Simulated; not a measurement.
# MnCoGe (P6_3/mmc): equation of state, part 2 of 4

Aim: the bulk modulus of MnCoGe (P6_3/mmc) from energies at several volumes around the relaxed one, with shape and atoms relaxed at each.

DFT PBE, scalar-relativistic, plane waves, PAW. Earlier steps stand in the parts before.

**3. Scaling the volume by 1.020**

Contents of input.yaml:

```yaml
crystal:
  lattice:
    - [4.1061753782, 0.0, 0.0]
    - [-2.0530876891, 3.5560521899, 0.0]
    - [0.0, 0.0, 5.1580794875]
  atoms:
    - { symbol: Mn, position: [0.0, 0.0, 0.0], spin: 2.93 }
    - { symbol: Mn, position: [0.0, 0.0, 0.5], spin: 2.93 }
    - { symbol: Co, position: [0.3333333333, 0.6666666667, 0.75], spin: 0.52 }
    - { symbol: Co, position: [0.6666666667, 0.3333333333, 0.25], spin: 0.52 }
    - { symbol: Ge, position: [0.6666666667, 0.3333333333, 0.75] }
    - { symbol: Ge, position: [0.3333333333, 0.6666666667, 0.25] }
basis:
  ecutwfc: 420
  ecutrho_ratio: 4
kpoints:
  mp_grid: { grid: [12, 12, 8] }
hamiltonian:
  xc: pbe
scf:
  occupations: { method: gaussian, width: 0.05 }
output:
  forces: true
  stress: true
  eigenvalues: true
  populations: true
magnetization:
  spin_polarized: true
relax:
  f_tol: 0.01
  max_steps: 40
  cell: { stress_tol: 0.1, fix: [volume] }
```

Run with:

```sh
> dft run input.yaml --threads 2 --pin off --max-ram 5120MiB --backend cpu --events-out ev --progress --plain --runs-dir out
```

The program printed:

```text
Warning: RAYON_NUM_THREADS=2 ignored (pool sized by the plan → 2); use --threads N
Engine: dft, x86_64-unknown-linux-gnu
Pseudopotentials: kind: paw
Pseudopotential: Mn, paw, valence charge 15, recommended cutoff 420 eV (normal), Mn.paw
Pseudopotential: Co, paw, valence charge 17, recommended cutoff 420 eV (normal), Co.paw
Pseudopotential: Ge, paw, valence charge 14, recommended cutoff 420 eV (normal), Ge.paw
Functional definition: PBE
  parameter kappa = 0.804
  parameter beta = 0.06672455060314922
  exchange = pbe_x(kappa = kappa, mu = beta*pi^2/3)
  correlation = pbe_c(beta = beta)
Crystal: 6 atoms, lattice volume = 75.317 Å³
Basis set: ecut = 420 eV, 1457 PW (Γ), exchange–correlation on 60×60×72 points (8 copies of the dense FFT grid, shifted against one another)
Bands: 60, of which v1, the nominal top of the filled ones, is band 46 counted from 1 (45 counted from 0)
Symmetry: 24 space group operations
Space group: P63/mmc (ITA 194), of the structure as read, at distance tolerance 4.2e-5 Å
Magnetic group: BNS 194.263 (UNI 1493), of the structure as read, at distance tolerance 4.2e-5 Å
k-points: 95 of 1152
Non-local potential: Mn, projectors of the file, l = 0: 3, l = 1: 2, l = 2: 3, l = 3: 1
Non-local potential: Co, projectors of the file, l = 0: 3, l = 1: 2, l = 2: 3, l = 3: 1
Non-local potential: Ge, projectors of the file, l = 0: 2, l = 1: 2, l = 2: 3, l = 3: 1
PAW form: soft (Blöchl's): semilocal exchange-correlation on the pseudo side does not see the compensation charge
PAW one-centre angular grid: Mn, 590 points (default); XC on 64 Gauss nodes
PAW one-centre angular grid: Co, 590 points (default); XC on 64 Gauss nodes
PAW one-centre angular grid: Ge, 590 points (default); XC on 64 Gauss nodes
Initial density: superposition of atomic densities (chi_scale 0.1, normalization cell)
Starting moments: Σ|m| = 6.9 μB on 4 of 6 sites
Initial wavefunctions: pseudopotential atomic-orbital guess
Functional: x = pbe(κ = 0.804, μ = 0.2195149727645171), c = pbe(β = 0.06672455060314922)
iter 1 solved again at ethr=2.32e-3 eV; its pass at ethr=3.10e-3 eV (dr2=2.14e0 eV) is discarded
SCF iter   1: F=—  HF=-26637.294151 eV  |F-HF|=—  |Δ(HF+E_count)|=         —  Δρ=3.64e-2 (↑3.64e-2 ↓3.49e-2)  dr2=2.15e0  dr2_m=1.88e-1  M=6.036 μB ∫|m|=6.486 μB  β_m=0.30  ethr=2.32e-3  ⟨swp⟩=1.4  Hψ=48233  notcnv=0
Mixer restart at iter 1: flushing history
preconditioner: auto → Kerker (q_TF=auto, 2.821 Å⁻¹)  [metal: Δε(μ)=0.009 eV  Ē_g=13.991 eV  σ=0.050 eV  W_gap=0.10  n_scr=22 (ndim 8)  ℏωp=33.1 eV  f_vac=0.000  D(μ)=4.12/eV (n_scr^D=40)]
spin=Collinear: Kerker preconditioning applied to the charge; magnetization (m = ρ↑ − ρ↓) channel mixes plain (no charge-response kernel on spin).
SCF iter   2: F=—  HF=-26637.293652 eV  |F-HF|=—  |Δ(HF+E_count)|=   4.99e-4  Δρ=2.02e-2 (↑1.66e-2 ↓2.02e-2)  dr2=6.94e-1  dr2_m=9.08e-2  M=6.177 μB ∫|m|=6.669 μB  β_m=0.36  ethr=2.32e-3  ⟨swp⟩=2.1  Hψ=15587  notcnv=0
SCF iter   3: F=—  HF=-26638.896621 eV  |F-HF|=—  |Δ(HF+E_count)|=    1.60e0  Δρ=1.69e-2 (↑1.69e-2 ↓1.50e-2)  dr2=6.38e-1  dr2_m=5.20e-2  M=6.230 μB ∫|m|=6.760 μB  β_m=0.57  ethr=7.54e-4  ⟨swp⟩=2.0  Hψ=14618  notcnv=0  defer=895
SCF iter   4: F=—  HF=-26640.784152 eV  |F-HF|=—  |Δ(HF+E_count)|=    1.89e0  Δρ=1.55e-2 (↑1.55e-2 ↓1.32e-2)  dr2=6.36e-1  dr2_m=4.90e-3  M=6.252 μB ∫|m|=6.857 μB  β_m=0.62  ethr=6.93e-4  ⟨swp⟩=2.9  Hψ=17715  notcnv=0  defer=1061
SCF iter   5: F=—  HF=-26640.924233 eV  |F-HF|=—  |Δ(HF+E_count)|=   1.40e-1  Δρ=7.17e-3 (↑7.17e-3 ↓5.89e-3)  dr2=7.87e-2  dr2_m=2.21e-3  M=6.289 μB ∫|m|=6.938 μB  β_m=0.61  ethr=6.91e-4  ⟨swp⟩=3.0  Hψ=18546  notcnv=0  defer=1065
SCF iter   6: F=—  HF=-26640.930348 eV  |F-HF|=—  |Δ(HF+E_count)|=         —  Δρ=5.53e-3 (↑4.76e-3 ↓5.53e-3)  dr2=4.00e-2  dr2_m=8.12e-4  M=6.316 μB ∫|m|=6.972 μB  β_m=0.61  ethr=8.56e-5  ⟨swp⟩=2.0  Hψ=16347  notcnv=0  defer=1065
Mixer restart at iter 6: flushing history
SCF iter   7: F=—  HF=-26640.950214 eV  |F-HF|=—  |Δ(HF+E_count)|=   1.99e-2  Δρ=1.55e-3 (↑1.55e-3 ↓1.36e-3)  dr2=2.38e-3  dr2_m=2.07e-4  M=6.320 μB ∫|m|=6.978 μB  β_m=0.61  ethr=4.35e-5  ⟨swp⟩=2.0  Hψ=21741  notcnv=0  defer=1065
SCF iter   8: F=—  HF=-26640.950129 eV  |F-HF|=—  |Δ(HF+E_count)|=   8.57e-5  Δρ=2.46e-3 (↑2.27e-3 ↓2.46e-3)  dr2=1.13e-2  dr2_m=1.62e-4  M=6.326 μB ∫|m|=6.985 μB  β_m=0.61  ethr=2.59e-6  ⟨swp⟩=2.0  Hψ=21936  notcnv=0  defer=1063
SCF iter   9: F=—  HF=-26640.950756 eV  |F-HF|=—  |Δ(HF+E_count)|=   6.27e-4  Δρ=6.89e-4 (↑4.92e-4 ↓6.89e-4)  dr2=5.31e-4  dr2_m=2.52e-5  M=6.331 μB ∫|m|=6.992 μB  β_m=0.80  ethr=2.59e-6  ⟨swp⟩=2.0  Hψ=22013  notcnv=0  defer=1063
SCF iter  10: F=—  HF=-26640.951115 eV  |F-HF|=—  |Δ(HF+E_count)|=   3.59e-4  Δρ=4.76e-4 (↑4.70e-4 ↓4.76e-4)  dr2=2.03e-4  dr2_m=6.56e-5  M=6.335 μB ∫|m|=6.998 μB  β_m=0.90  ethr=5.77e-7  ⟨swp⟩=2.0  Hψ=20916  notcnv=0  defer=1063
SCF iter  11: F=—  HF=-26640.951087 eV  |F-HF|=—  |Δ(HF+E_count)|=   2.78e-5  Δρ=2.55e-4 (↑2.55e-4 ↓1.24e-4)  dr2=9.44e-5  dr2_m=4.93e-6  M=6.332 μB ∫|m|=6.994 μB  β_m=0.80  ethr=2.21e-7  ⟨swp⟩=2.0  Hψ=20143  notcnv=0  defer=1063
SCF iter  12: F=—  HF=-26640.951072 eV  |F-HF|=—  |Δ(HF+E_count)|=   1.51e-5  Δρ=9.06e-5 (↑9.06e-5 ↓7.83e-5)  dr2=1.24e-5  dr2_m=1.61e-7  M=6.335 μB ∫|m|=6.998 μB  β_m=0.90  ethr=1.03e-7  ⟨swp⟩=2.0  Hψ=18075  notcnv=0  defer=1062
SCF iter  13: F=—  HF=-26640.951077 eV  |F-HF|=—  |Δ(HF+E_count)|=   4.51e-6  Δρ=6.57e-5 (↑5.60e-5 ↓6.57e-5)  dr2=7.61e-6  dr2_m=3.93e-7  M=6.336 μB ∫|m|=6.998 μB  β_m=0.92  ethr=1.35e-8  ⟨swp⟩=2.2  Hψ=17072  notcnv=0  defer=1062
SCF iter  14: F=—  HF=-26640.951077 eV  |F-HF|=—  |Δ(HF+E_count)|=   2.77e-7  Δρ=3.19e-5 (↑3.19e-5 ↓1.91e-5)  dr2=1.12e-6  dr2_m=1.72e-7  M=6.335 μB ∫|m|=6.998 μB  β_m=0.88  ethr=8.27e-9  ⟨swp⟩=2.0  Hψ=15939  notcnv=0  defer=1062
SCF iter  15: F=—  HF=-26640.951077 eV  |F-HF|=—  |Δ(HF+E_count)|=   6.57e-8  Δρ=7.87e-6 (↑7.87e-6 ↓3.65e-6)  dr2=2.32e-8  dr2_m=1.95e-8  M=6.335 μB ∫|m|=6.998 μB  β_m=0.94  ethr=1.22e-9  ⟨swp⟩=2.1  Hψ=17249  notcnv=0  defer=1062
SCF iter  16: F=—  HF=-26640.951077 eV  |F-HF|=—  |Δ(HF+E_count)|=   1.86e-9  Δρ=4.55e-6 (↑3.73e-6 ↓4.55e-6)  dr2=3.28e-8  dr2_m=1.46e-10  M=6.335 μB ∫|m|=6.998 μB  β_m=0.79  ethr=2.53e-11  ⟨swp⟩=2.0  Hψ=19855  notcnv=0  defer=1062
SCF iter  17: F=-26640.951077 eV  HF=-26640.951077 eV  |F-HF|=8.20e-8  |Δ(HF+E_count)|=   1.64e-9  Δρ=6.46e-6 (↑4.73e-6 ↓6.46e-6)  dr2=8.80e-8  dr2_m=1.47e-9  M=6.335 μB ∫|m|=6.998 μB  ethr=2.53e-11  ⟨swp⟩=7.5  Hψ=43593  notcnv=0
SCF 1 converged in 17 iterations: F = -26640.951077 eV  dr2 = 8.80e-8
relax step   1: F+E_penalty+E_count = -26640.95107693 eV  Δ(F+E_penalty+E_count) = +0.000e0 eV  max|allowed force component| = 2.222e-16 eV/Å  Δτ_max = 0.0000 Å  P = -3.092 GPa  Ω = 75.317 Å³  fix = [volume]  reactions: volume -3.092 GPa  (17 SCF iters, dr2 threshold 1.00e-7 eV, accepted)
[... 15 lines left out ...]
relax step   2: F+E_penalty+E_count = -26640.95143926 eV  Δ(F+E_penalty+E_count) = -3.623e-4 eV  max|allowed force component| = 2.192e-16 eV/Å  Δτ_max = 0.0000 Å  P = -3.037 GPa  Ω = 75.317 Å³  energy of the carried Pulay correction = +7.481e-7 eV  fix = [volume]  reactions: volume -3.037 GPa  (8 SCF iters, dr2 threshold 6.00e-7 eV, accepted)
[... 14 lines left out ...]
relax step   3: F+E_penalty+E_count = -26640.95157892 eV  Δ(F+E_penalty+E_count) = -1.397e-4 eV  max|allowed force component| = 2.375e-16 eV/Å  Δτ_max = 0.0000 Å  P = -2.972 GPa  Ω = 75.317 Å³  energy of the carried Pulay correction = +1.571e-6 eV  fix = [volume]  reactions: volume -2.972 GPa  (9 SCF iters, dr2 threshold 1.96e-7 eV, accepted)
[... 13 lines left out ...]
relax step   4: F+E_penalty+E_count = -26640.95157755 eV  Δ(F+E_penalty+E_count) = +1.369e-6 eV  max|allowed force component| = 2.375e-16 eV/Å  Δτ_max = 0.0000 Å  P = -2.972 GPa  Ω = 75.317 Å³  fix = [volume]  reactions: volume -2.972 GPa  stress off target by 5.68e-3 GPa on what of the cell is left free  SCF on the basis re-selected at this cell (its energy is not comparable with the rows above)  (8 SCF iters)
basis re-selected at this cell: Δ(F+E_penalty+E_count) = +1.369e-6 eV, ΔP = +0.000 GPa vs the last step (what re-selecting the basis moved, of the pressure what is left beyond the Pulay correction that the steps carried, after the strain that the cell walked since its last selection, with what the two solves' SCF thresholds leave and, on support functions, any second-order correction that the steps lacked; it is no measure of the basis error at this ecutwfc). This SCF's stress stands 5.68e-3 GPa from its target on what of the cell is left free (relax.cell.stress_tol is 1.00e-1 GPa) and its largest allowed force component is 2.37e-16 eV/Å (relax.f_tol is 1.00e-2 eV/Å): within both
an SCF from ferrimagnetic starting moments (-2.93, 2.93, 0.52, 0.52, 0.00, 0.00 Bohr magnetons, atom by atom) was not made, so that it is not known whether that order lies lower: the deck asks for what bars it, or types moments that do (magnetization.spin_polarized, in the input reference, names some of the keys), or the run goes by scf.lower_state_search: light, the default, which as a rule tries one only behind a close that has lost an order of both signs, or on which an open d or half-filled 4f shell of a PAW file has lost a moment that was set nearer to Hund's than to what is left; or, under a Hubbard U, one that names an f shell that the input leaves bare beside given moments, or a larger moment for a shell of low spin that is given one. standard, with a start from the atoms, tries one behind each close (in a relaxation, ahead of its steps or at their end). To set out from that order, type those moments (crystal.atoms[].spin; where shells were raised to Hund's moment, beside crystal.symmetry.detect: false) under scf.lower_state_search: light. The bands of the close that named these starting moments, or of the one ahead of a search that led to it (under cold or Methfessel-Paxton smearing those of the Gaussian ahead of it) read a cost of +22.62 meV for the turn to them, carried on from a small turn (+22.62 by the pairs of d shells alone)
SCF converged after 8 iterations
Magnetization: 6.3481 μB (49.1741 up, 42.8259 down)
Absolute magnetization: 7.0148 μB (∫|ρ↑−ρ↓|, with the PAW one-centre terms)
Spin contamination: 0.2863 ħ² per cell (⟨S²⟩ above its minimum at these occupations)
Per-site moments (μB) at R_I (Å): [(2.7446822345036783, 1.0666679707387092), (2.7446822345036814, 1.0666679707387092), (0.47626544365477486, 0.9766235366931977), (0.4762654436547752, 0.9766235366931977), (-0.0669731838122144, 0.9766235366931977), (-0.06697318381221515, 0.9766235366931977)]
Free energy (F): -26640.951578 eV
Harris-Foulkes:  -26640.951578 eV  (|F-HF|=1.82e-10)
Internal energy: -26640.946236 eV  (E = F + TS)
E sigma→0 (E₀):  -26640.948907 eV
Entropy (-TS):   -0.005341 eV (-0.890 meV/atom)
Fermi energy:    17.066489 eV
--- Per-component energies (eV) ---
  E_band       = -1007.122101
  E_kinetic    = 1748.865521
  E_local      = -13282.029462  (includes V_loc(G=0)·N_el)
  E_nonlocal   = 2244.688648
  E_hartree    = 5669.427620
  E_xc         = -698.322941
  E_vxc        = -833.404268  (∫ρ·V_xc dr)
  E_paw        = -9683.731608  (= ΣΔE_a)
  E_vpaw       = -2224.098636  (= ΣTr[D̂ρ^β])
  E_aug_tail   = 0.001096  (compensation charges beyond the density's cutoff)
  E_ewald      = -12639.845111
  E_smearing   = -0.005341  (= −TS)
  E_closure    = -0.000000  (closes the sum)
  Σ components = -26640.951578   (vs F -26640.951578, Δ=0.00e0)
--- Forces (eV/Å), atoms counted from 1 ---
  atom   1  Mn    -0.00000000    -0.00000000     0.00000000
  atom   2  Mn    -0.00000000     0.00000000     0.00000000
  atom   3  Co     0.00000000     0.00000000     0.00000000
  atom   4  Co    -0.00000000    -0.00000000    -0.00000000
  atom   5  Ge    -0.00000000     0.00000000     0.00000000
  atom   6  Ge     0.00000000    -0.00000000    -0.00000000
  max |Σ_I F_I| component: 3.70e-17 eV/Å
--- Stress (GPa, compression-positive) ---
       -2.974675       0.000000      -0.000000
       -0.000000      -2.974675      -0.000000
       -0.000000      -0.000000      -2.966162
  P = ⅓ Tr σ = -2.9718 GPa (-29.718 kbar)
--- Band table (eV; the first three rows and the last of 190) ---
  k-point 0 ↑: bands = ["-77.8427", "-77.8424", "-63.4250", "-63.3952", "-41.1796", "-41.1796", "-41.1781", "-41.1781", "-41.1135", "-41.1088", "-32.2698", "-32.2698", "-32.2429", "-32.2429", "-32.1199", "-31.8607", "-7.4765", "-7.4703", "-7.4534", "-7.4534", "-7.4278", "-7.4278", "-7.4100", "-7.4100", "-7.4086", "-7.4086", "4.8460", "8.5323", "11.2349", "12.2100", "12.2100", "13.5160", "13.8339", "13.8339", "13.8495", "13.8495", "13.9873", "13.9873", "15.7569", "15.7779", "15.7779", "15.8550", "15.8550", "16.0892", "16.0892", "16.4442", "16.9069", "16.9069", "17.8199", "19.2070", "20.0219", "20.1662", "20.1662", "20.1672", "20.1672", "21.5115", "21.5115", "21.6129", "25.7562", "25.7562"]
[... 3 lines left out ...]
--- Relaxed structure (3 steps of the walk, 3 accepted, 1 SCFs on fresh bases) ---
  F+E_penalty+E_count = -26640.95157755 eV   max|allowed force component| = 2.375e-16 eV/Å   (the final SCF, on the basis selected at the relaxed cell)
  cell:  # Å, volume = 75.3171 Å³
    - [4.100755358594489, -1.1235645119968271e-33, 5.003373217485871e-34]
    - [-2.0503776792972443, 3.5513583152479917, 6.215088940785495e-34]
    - [6.285117995322877e-34, 1.2643746142637834e-33, 5.171723494490712]
  atoms:
    - { symbol: Mn, position: [1.9877235063575647e-35, -2.7831818723242326e-35, -5.147557589468029e-85] }
    - { symbol: Mn, position: [2.6047900278984334e-35, -8.650430143710462e-36, 0.5] }
    - { symbol: Co, position: [0.3333333333333333, 0.6666666666666666, 0.75] }
    - { symbol: Co, position: [0.6666666666666666, 0.3333333333333333, 0.25] }
    - { symbol: Ge, position: [0.6666666666666666, 0.3333333333333333, 0.75] }
    - { symbol: Ge, position: [0.3333333333333333, 0.6666666666666666, 0.25] }
--- Löwdin populations: 6 sites ---
  site symbol       q [e]    m [muB]
     0     Mn     14.4479     2.9147
     1     Mn     14.4479     2.9147
     2     Co     16.6330     0.4671
     3     Co     16.6330     0.4671
     4     Ge     14.6006    -0.1937
     5     Ge     14.6006    -0.1937
  spilling = 0.006924 (of n_electrons = 92.000000)
```

Wall time 1.7 min (2 threads of Intel Xeon 6975P-C (Granite Rapids), shared host); peak memory 0.95 GiB.

Step by step:

```tsv
step	energy from step 1 (meV/atom)	largest force component (eV/Å)	pressure (GPa)	volume (Å³/atom)
1	0.0	0.000	-3.09	12.553
2	-0.1	0.000	-3.04	12.553
3	-0.1	0.000	-2.97	12.553
4	-0.1	0.000	-2.97	12.553
```

Step 1 is the start. Step 4 repeats the geometry before it on a plane-wave basis chosen anew for the final cell, which leaves the energy as it was. The run keeps the 24 symmetry operations that it found, so it can't reach a distortion that breaks them.

Read off: volume 12.553 Å³/atom, pressure -2.97 GPa, a metal on this mesh, moments in the atoms' spheres Mn 2.74; Co 0.48; Ge -0.07 μB.

(Continued in part 3 of 4.)
